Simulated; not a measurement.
# C2H10BP: a spread of methods and bases

Aim: run C2H10BP under a spread of inputs, and see what each costs and gives.

Program: an electronic-structure code, Gaussian basis. Level of theory: the settings change from run to run. These are calculated values, not measurements.

**1. The molecule**

An earlier PBE0-D4 in a triple-zeta def2 set relaxation fixed the geometry.

14 atoms, charge 0, spin multiplicity 1.

Atoms are counted from 1 here; the program's logs count them from 0.

Bond lengths: C1–B2 1.614 Å, C1–H5 1.095 Å, C1–H6 1.096 Å, C1–H7 1.096 Å, B2–C3 1.614 Å, B2–P4 1.966 Å, B2–H8 1.224 Å, C3–H9 1.096 Å, C3–H10 1.095 Å, C3–H11 1.096 Å, P4–H12 1.409 Å, P4–H13 1.413 Å, P4–H14 1.409 Å. Angles: B2–C1–H5 114.6°, B2–C1–H6 108.2°, B2–C1–H7 113.3°, H5–C1–H6 106.3°, H5–C1–H7 107.6°, H6–C1–H7 106.3°, C1–B2–C3 116.2°, C1–B2–P4 106.8°, C1–B2–H8 113.6°, C3–B2–P4 106.9°, C3–B2–H8 113.6°, P4–B2–H8 97.5°, B2–C3–H9 113.3°, B2–C3–H10 114.6°, B2–C3–H11 108.2°, H9–C3–H10 107.6°, H9–C3–H11 106.3°, H10–C3–H11 106.3° and more.

**2. PBE/aug-cc-pVTZ**

Set apart from the defaults: charge +1, multiplicity 2, atoms shaken by 0.03 Å, D3(BJ) dispersion.

The input, in.yaml:

```yaml
crystal:
  periodic: [false, false, false]
  atoms:
    - {symbol: C, position_ang: [-0.851191, 0.997815, -1.022888]}
    - {symbol: B, position_ang: [-0.401159, 0.191371, 0.344953]}
    - {symbol: C, position_ang: [0.818405, 0.831244, 1.105703]}
    - {symbol: P, position_ang: [0.200318, -1.581288, -0.225311]}
    - {symbol: H, position_ang: [-1.623268, 0.445095, -1.613596]}
    - {symbol: H, position_ang: [-1.230714, 1.913503, -0.697165]}
    - {symbol: H, position_ang: [-0.049838, 1.079575, -1.758628]}
    - {symbol: H, position_ang: [-1.343385, -0.176969, 1.061904]}
    - {symbol: H, position_ang: [1.714542, 1.035481, 0.524850]}
    - {symbol: H, position_ang: [1.191188, 0.217477, 2.007976]}
    - {symbol: H, position_ang: [0.524418, 1.806749, 1.469203]}
    - {symbol: H, position_ang: [0.545935, -2.529514, 0.748220]}
    - {symbol: H, position_ang: [1.288868, -1.766455, -1.058522]}
    - {symbol: H, position_ang: [-0.802440, -2.411140, -0.912510]}
basis:
  gaussian: {orbitals: aug-cc-pVTZ}
total_charge: 1
magnetization: {spin_polarized: true, initial_magnetization: 1}
hamiltonian: {xc: {name: PBE}, dispersion: d3bj}
output: {forces: true}
```

The run is started by

```bash
> dft run in.yaml --threads 4 --pin off --events-out ev --progress --plain --max-ram 10444MiB
```

Standard output (excerpt; [...] marks lines left out):

```text
Functional definition: PBE
  name "PBE"
  cite "Perdew, Burke & Ernzerhof, Phys. Rev. Lett. 77, 3865 (1996) doi:10.1103/PhysRevLett.77.3865"
  parent pbe
[...]
1600 factors; their error is unknown
[...]
mean field -12184.79283611 eV, -447.7828775779 hartree, gradient 1.5e-5 eV, S^2 0.752379; 6 other end points of the search recorded, 0 dependent functions left out
[...]
reference -12184.79289267 eV, -447.7828796564 hartree; 21, 20 occupied and 397, 398 virtual orbitals, 1600 factors
Total energy: -12185.09350736 eV, -447.7939270426 hartree
Atom 0 at    -0.851191     0.997815    -1.022888 Å, force    -1.152214    -0.866219    -1.415981 eV/Å
Atom 1 at    -0.401159     0.191371     0.344953 Å, force     1.474019    -1.102969     0.666631 eV/Å
Atom 2 at     0.818405     0.831244     1.105703 Å, force     0.269921    -0.204278     0.504042 eV/Å
Atom 3 at     0.200318    -1.581288    -0.225311 Å, force    -1.307599    -1.960263     0.012225 eV/Å
Atom 4 at    -1.623268     0.445095    -1.613596 Å, force    -0.099923    -0.015983     0.945964 eV/Å
Atom 5 at    -1.230714     1.913503    -0.697165 Å, force    -0.644697     1.875469     0.228608 eV/Å
Atom 6 at    -0.049838     1.079575    -1.758628 Å, force     0.946496     0.249746     0.515845 eV/Å
Atom 7 at    -1.343385    -0.176969     1.061904 Å, force    -0.837896     0.120261    -0.616868 eV/Å
Atom 8 at     1.714542     1.035481     0.524850 Å, force     0.775600     0.094982    -0.094183 eV/Å
Atom 9 at     1.191188     0.217477     2.007976 Å, force    -0.433172     0.108069    -1.050680 eV/Å
Atom 10 at     0.524418     1.806749     1.469203 Å, force    -0.341193     0.728920     0.063273 eV/Å
Atom 11 at     0.545935    -2.529514     0.748220 Å, force     0.098642    -0.076046     0.494359 eV/Å
Atom 12 at     1.288868    -1.766455    -1.058522 Å, force     0.713702     0.308847    -0.589338 eV/Å
Atom 13 at    -0.802440    -2.411140    -0.912510 Å, force     0.538315     0.739464     0.336102 eV/Å
Dipole moment:     0.094958    -0.249116    -0.051549 e Å
```

Run time: 28 s. Hardware: 4 threads of Arm Neoverse V2, shared host; peak memory 2.3 GiB.

Largest force 2.356 eV/Å, ⟨S²⟩ 0.752.

**3. PBE0/pcseg-2**

This run has charge +1, multiplicity 2, restricted open-shell orbitals, finite nuclei, D4 dispersion.

The input, in.yaml:

```yaml
crystal:
  periodic: [false, false, false]
  atoms:
    - {symbol: C, position_ang: [-0.860453, 0.941467, -1.016283]}
    - {symbol: B, position_ang: [-0.392944, 0.169021, 0.322107]}
    - {symbol: C, position_ang: [0.839564, 0.826715, 1.131208]}
    - {symbol: P, position_ang: [0.180400, -1.628693, -0.229048]}
    - {symbol: H, position_ang: [-1.656932, 0.440688, -1.576562]}
    - {symbol: H, position_ang: [-1.256430, 1.920827, -0.726026]}
    - {symbol: H, position_ang: [-0.037226, 1.136199, -1.713675]}
    - {symbol: H, position_ang: [-1.322896, -0.173257, 1.039948]}
    - {symbol: H, position_ang: [1.717354, 1.017773, 0.502759]}
    - {symbol: H, position_ang: [1.173963, 0.249581, 1.999626]}
    - {symbol: H, position_ang: [0.516950, 1.801128, 1.514144]}
    - {symbol: H, position_ang: [0.575367, -2.520005, 0.788009]}
    - {symbol: H, position_ang: [1.275884, -1.781521, -1.107679]}
    - {symbol: H, position_ang: [-0.765500, -2.428924, -0.899626]}
basis:
  gaussian: {orbitals: pcseg-2, nuclear_model: gaussian}
total_charge: 1
magnetization: {spin_polarized: false, initial_magnetization: 1}
hamiltonian: {xc: {name: PBE0}, dispersion: d4}
output: {forces: true}
```

The command is unchanged.

Standard output (excerpt; [...] marks lines left out):

```text
Functional definition: PBE0
  name "PBE0"
  cite "Adamo & Barone, J. Chem. Phys. 110, 6158 (1999) doi:10.1063/1.478522"
  cite "Perdew, Burke & Ernzerhof, Phys. Rev. Lett. 77, 3865 (1996) doi:10.1103/PhysRevLett.77.3865"
  parent pbe
[...]
1309 factors; their error is unknown
[...]
mean field -12186.41480070 eV, -447.8424836771 hartree, gradient 7.1e-6 eV, S^2 0.750000; 6 other end points of the search recorded, 0 dependent functions left out
[...]
reference -12186.41484271 eV, -447.8424852210 hartree; 21, 20 occupied and 243, 244 virtual orbitals, 1309 factors
Total energy: -12186.61543741 eV, -447.8498569403 hartree
Atom 0 at    -0.860453     0.941467    -1.016283 Å, force     0.460030    -0.374448     0.595597 eV/Å
Atom 1 at    -0.392944     0.169021     0.322107 Å, force     1.099599     0.922541    -2.650954 eV/Å
[...]
Atom 4 at    -1.656932     0.440688    -1.576562 Å, force     0.189686    -0.423335    -0.035904 eV/Å
Atom 5 at    -1.256430     1.920827    -0.726026 Å, force     0.332735     0.196821     0.249768 eV/Å
Atom 6 at    -0.037226     1.136199    -1.713675 Å, force    -0.170907     0.235015    -0.298695 eV/Å
Atom 7 at    -1.322896    -0.173257     1.039948 Å, force    -0.052606    -0.653970     1.383778 eV/Å
Atom 8 at     1.717354     1.017773     0.502759 Å, force    -0.343273    -0.005607    -0.698808 eV/Å
Atom 9 at     1.173963     0.249581     1.999626 Å, force    -0.414807    -0.108168     0.009152 eV/Å
Atom 10 at     0.516950     1.801128     1.514144 Å, force     0.400848     0.092056     0.127659 eV/Å
Atom 11 at     0.575367    -2.520005     0.788009 Å, force    -0.069453     0.266740     0.203523 eV/Å
Atom 12 at     1.275884    -1.781521    -1.107679 Å, force    -0.016967     0.587960     0.019353 eV/Å
Atom 13 at    -0.765500    -2.428924    -0.899626 Å, force    -0.085518     0.156253     0.027167 eV/Å
Dipole moment:     0.049985    -0.423421    -0.036148 e Å
```

Wall time 28 s (4 threads of Arm Neoverse V2, shared host); peak memory 1.2 GiB.

Largest force 3.015 eV/Å.

**4. B3LYP/ANO-RCC-VTZP**

Options: D4 dispersion.

in.yaml: that of step 3 with these lines changed.

```diff
@@ -18,6 +18,3 @@
 basis:
-  gaussian: {orbitals: pcseg-2, nuclear_model: gaussian}
-total_charge: 1
-magnetization: {spin_polarized: false, initial_magnetization: 1}
-hamiltonian: {xc: {name: PBE0}, dispersion: d4}
-output: {forces: true}
+  gaussian: {orbitals: ANO-RCC-VTZP}
+hamiltonian: {xc: {name: B3LYP}, dispersion: d4}
```

The command is unchanged.

Standard output (excerpt; [...] marks lines left out):

```text
Functional definition: B3LYP
  name "B3LYP"
  cite "Stephens, Devlin, Chabalowski & Frisch, J. Phys. Chem. 98, 11623 (1994) doi:10.1021/j100096a001"
  cite "Becke, Phys. Rev. A 38, 3098 (1988) doi:10.1103/PhysRevA.38.3098"
  cite "Lee, Yang & Parr, Phys. Rev. B 37, 785 (1988) doi:10.1103/PhysRevB.37.785"
  cite "Vosko, Wilk & Nusair, Can. J. Phys. 58, 1200 (1980) doi:10.1139/p80-159"
[...]
1641 factors; their error is unknown
[...]
mean field -12228.23024043 eV, -449.3791727436 hartree, gradient 4.4e-5 eV, S^2 0.000000; 0 other end points of the search recorded, 0 dependent functions left out
reference -12228.23061361 eV, -449.3791864576 hartree; 21, 21 occupied and 243, 243 virtual orbitals, 1641 factors
Total energy: -12228.67772517 eV, -449.3956175046 hartree
Relativity: scalar
```

It took 5.5 s on 4 threads of Arm Neoverse V2, shared host; peak memory 0.67 GiB.

**5. BLYP/cc-pVTZ**

Set apart from the defaults: atoms shaken by 0.15 Å, D3(BJ) with three-body dispersion.

The input, in.yaml:

```yaml
crystal:
  periodic: [false, false, false]
  atoms:
    - {symbol: C, position_ang: [-0.949682, 1.253330, -0.972832]}
    - {symbol: B, position_ang: [-0.229295, 0.082401, 0.562265]}
    - {symbol: C, position_ang: [0.896225, 0.718522, 1.061540]}
    - {symbol: P, position_ang: [0.203026, -1.947559, -0.326160]}
    - {symbol: H, position_ang: [-1.775062, 0.495251, -1.711954]}
    - {symbol: H, position_ang: [-1.205572, 1.872135, -0.758311]}
    - {symbol: H, position_ang: [-0.218568, 1.152631, -1.752234]}
    - {symbol: H, position_ang: [-1.554446, -0.458807, 0.916212]}
    - {symbol: H, position_ang: [1.791206, 0.976404, 0.435266]}
    - {symbol: H, position_ang: [1.480234, 0.017177, 1.855080]}
    - {symbol: H, position_ang: [0.786573, 1.621227, 1.571978]}
    - {symbol: H, position_ang: [0.426323, -2.388990, 0.883314]}
    - {symbol: H, position_ang: [1.236952, -1.814750, -0.767492]}
    - {symbol: H, position_ang: [-0.852205, -2.495522, -0.994614]}
basis:
  gaussian: {orbitals: cc-pVTZ}
hamiltonian: {xc: {name: BLYP}, dispersion: d3bjatm}
```

Same command.

Standard output:

```text
Functional definition: BLYP
  name "BLYP"
  cite "Becke, Phys. Rev. A 38, 3098 (1988) doi:10.1103/PhysRevA.38.3098"
  cite "Lee, Yang & Parr, Phys. Rev. B 37, 785 (1988) doi:10.1103/PhysRevB.37.785"
  parameter beta = 0.0042
  parameter a = 0.04918
  parameter b = 0.132
  parameter c = 0.2533
  parameter d = 0.349
  exchange = b88_x(beta = beta)
  correlation = lyp_c(a = a, b = b, c = c, d = d)
1405 factors; their error is unknown
mean field evaluation 1: about -12161.8272 eV, gradient 1.1e2 eV
mean field evaluation 2: about -11934.2309 eV, gradient 2.1e2 eV
mean field evaluation 4: about -12187.5024 eV, gradient 2.6e1 eV
mean field evaluation 8: about -12189.4511 eV, gradient 4.2e-1 eV
mean field evaluation 16: about -12189.4183 eV, gradient 3.7e-4 eV
mean field -12189.41829167 eV, -447.9528599343 hartree, gradient 6.3e-5 eV, S^2 0.000000; 0 other end points of the search recorded, 0 dependent functions left out
reference -12189.41869448 eV, -447.9528747372 hartree; 21, 21 occupied and 243, 243 virtual orbitals, 1405 factors
Total energy: -12190.06148654 eV, -447.9764969100 hartree
```

Wall time 1.7 s (4 threads of Arm Neoverse V2, shared host); peak memory 0.49 GiB.

(Continued in part 2 of 2.)
